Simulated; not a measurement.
# LuAgO2 (R-3m): check of PAW against all-electron LAPW in Python

How well does PAW follow the all-electron answer for LuAgO2 (R-3m)? A script is to give a check of PAW against all-electron LAPW; the system is LuAgO2 (R-3m).

Program: an electronic-structure code, driven from Python. The levels of theory stand in the script. These are calculated values, not measurements.

## Step 1: The structure

It takes space group R-3m (No. 166, trigonal). Conventional cell: a = 3.374 Å, b = 3.374 Å, c = 18.590 Å, α = 90.00°, β = 90.00°, γ = 120.00°. Lu (site symmetry -3m) has 6 O at 2.20 Å as nearest neighbours. Ag (site symmetry -3m) is surrounded by 2 O at 2.07 Å. O (site symmetry 3m) has 1 Ag at 2.07 Å and 3 Lu at 2.20 Å as nearest neighbours.

The script reads luago2.extxyz:

```xyz
4
Lattice="1.68680214 0.97387567 6.19663095 -1.68680214 0.97387567 6.19663095 0.0 -1.94775134 6.19663095" Properties=species:S:1:pos:R:3 pbc="T T T"
Lu    0.00000000    0.00000000    9.29494643
Ag    0.00000000    0.00000000    0.00000000
O    -0.00000000    0.00000000   16.52455092
O     0.00000000    0.00000000    2.06534193
```

## Step 2: The code

File luago2_paw_lapw.py:

```python
"""Checking the PAW result for LuAgO2 with LAPW."""

import dft as az
import numpy as np


def count_gap(report):
    # lowest empty less highest filled band, counting bands; zero where they overlap
    return max(report.get("gap_by_band_count_ev") or 0.0, 0.0)

crystal = az.Crystal.from_extxyz("luago2.extxyz")

job = (
    crystal.calculation()
    .kpoints(8, center="gamma")
    .functional(az.Functional.PBESOL)
    .occupations("fixed")
    .stress()
    .forces()
    .band_table()
)
variants = {
    "PAW": job.pseudopotentials("paw"),
    "LAPW": job.pseudopotentials("all_electron", lapw=True),
}
# totals differ by the cores that each treatment holds, so compare what does not depend on them
rows = []
for label, variant in variants.items():
    summary = variant.run().report
    levels = np.array(summary["eigenvalues_ev"][0]) - summary["fermi_energy_ev"]
    print(label, "levels at the first k-point near E_F:", np.round(levels[np.abs(levels) < 5], 3))
    rows.append((label, summary["n_electrons"], np.trace(summary["stress_gpa"]) / 3, float(np.abs(summary["forces_ev_ang"]).max()), count_gap(summary)))
print("     treatment  electrons in bands           P GPa  max force component eV/A  gap by band count eV")
for row in rows:
    print(f"{str(row[0]):>14s}  {row[1]:18.1f}  {row[2]:14.3f}  {row[3]:24.4f}  {row[4]:20.3f}")
```

## Step 3: The calls as engine input

The package turns the script's settings into the engine's input (first run):

```yaml
crystal:
  lattice:
    - [1.68680214, 0.97387567, 6.19663095]
    - [-1.68680214, 0.97387567, 6.19663095]
    - [0.0, -1.94775134, 6.19663095]
  atoms:
    - { symbol: Lu, position: [0.5000000002689633, 0.5000000002689633, 0.5000000002689633] }
    - { symbol: Ag, position: [0.0, 0.0, 0.0] }
    - { symbol: O, position: [0.8888997399465914, 0.8888997399465914, 0.8888997399465914] }
    - { symbol: O, position: [0.11110026005340855, 0.11110026005340855, 0.11110026005340855] }
kpoints:
  mp_grid:
    grid: [8, 8, 8]
    shift: [0.0, 0.0, 0.0]
hamiltonian:
  xc: pbesol
  pseudopotentials:
    kind: paw
scf:
  occupations:
    method: fixed
output:
  forces: true
  stress: true
  eigenvalues: true
```

## Step 4: Running it

Run with:

```console
$ python luago2_paw_lapw.py
```

The log of the run:

```text
DeckWarning: basis.ecutwfc = 420 eV, auto-derived from the records' recommended cutoffs: set by Lu (normal level)
PAW levels at the first k-point near E_F: [-3.959 -3.959 -3.423 -3.188 -2.773 -2.773 -2.713 -2.713 -2.281 -2.216
 -2.216 -2.126 -1.819 -1.819 -1.305 -0.719 -0.719  2.06 ]
LAPW levels at the first k-point near E_F: [-3.958 -3.958 -3.422 -3.196 -2.785 -2.785 -2.716 -2.716 -2.296 -2.232
 -2.232 -2.145 -1.821 -1.821 -1.316 -0.724 -0.724  2.063]
     treatment  electrons in bands           P GPa  max force component eV/A  gap by band count eV
           PAW                56.0           0.626                    0.3840                 2.060
          LAPW                94.0           0.631                    0.3804                 2.063
```

(Warnings from the package without file and line.)

It took 2.1 min on 1 thread of Arm Neoverse V2, shared host; peak memory 1.3 GiB.

## Step 5: Inputs of later runs

The engine's inputs for the other runs:

Run 2, against run 1:

```diff
@@ -18 +18,2 @@
-    kind: paw
+    kind: all_electron
+    lapw: {}
```

## Step 6: Run by run

From the records of these 2 runs:

| run | potentials | energy (eV/atom) | pressure (GPa) | gap on the mesh (eV) | SCF cycles | CPU time (s) |
| --- | --- | --- | --- | --- | --- | --- |
| 1 | paw | -5814.8489 | 0.63 | 2.06 | 8 | 6.4 |
| 2 | all_electron | -136199.4290 | 0.63 | 2.06 | 11 | 120 |

Totals under unlike functionals or potentials can't be compared directly.

## Step 7: Summary of results

| quantity | value |
| --- | --- |
| runs compared | 2 |
| difference in pressure | 0.01 GPa |
| difference in gap | 0.003 eV |

What this shows: PAW gives 0.626 GPa and LAPW 0.631 GPa, 0.006 GPa apart. They took 6.4 and 120.4 s of processor time. Caveats:
- With fixed filling the reported Fermi level is the top filled level among the k-points of the SCF.
- The structure comes from a database of computed cells and needn't be a stable or known phase.
- Gaps and levels are Kohn-Sham values on a finite set of k-points, without spin-orbit coupling.
- Pressure is positive in compression; the treatments may keep other shells as core, so totals and counts of electrons can differ.
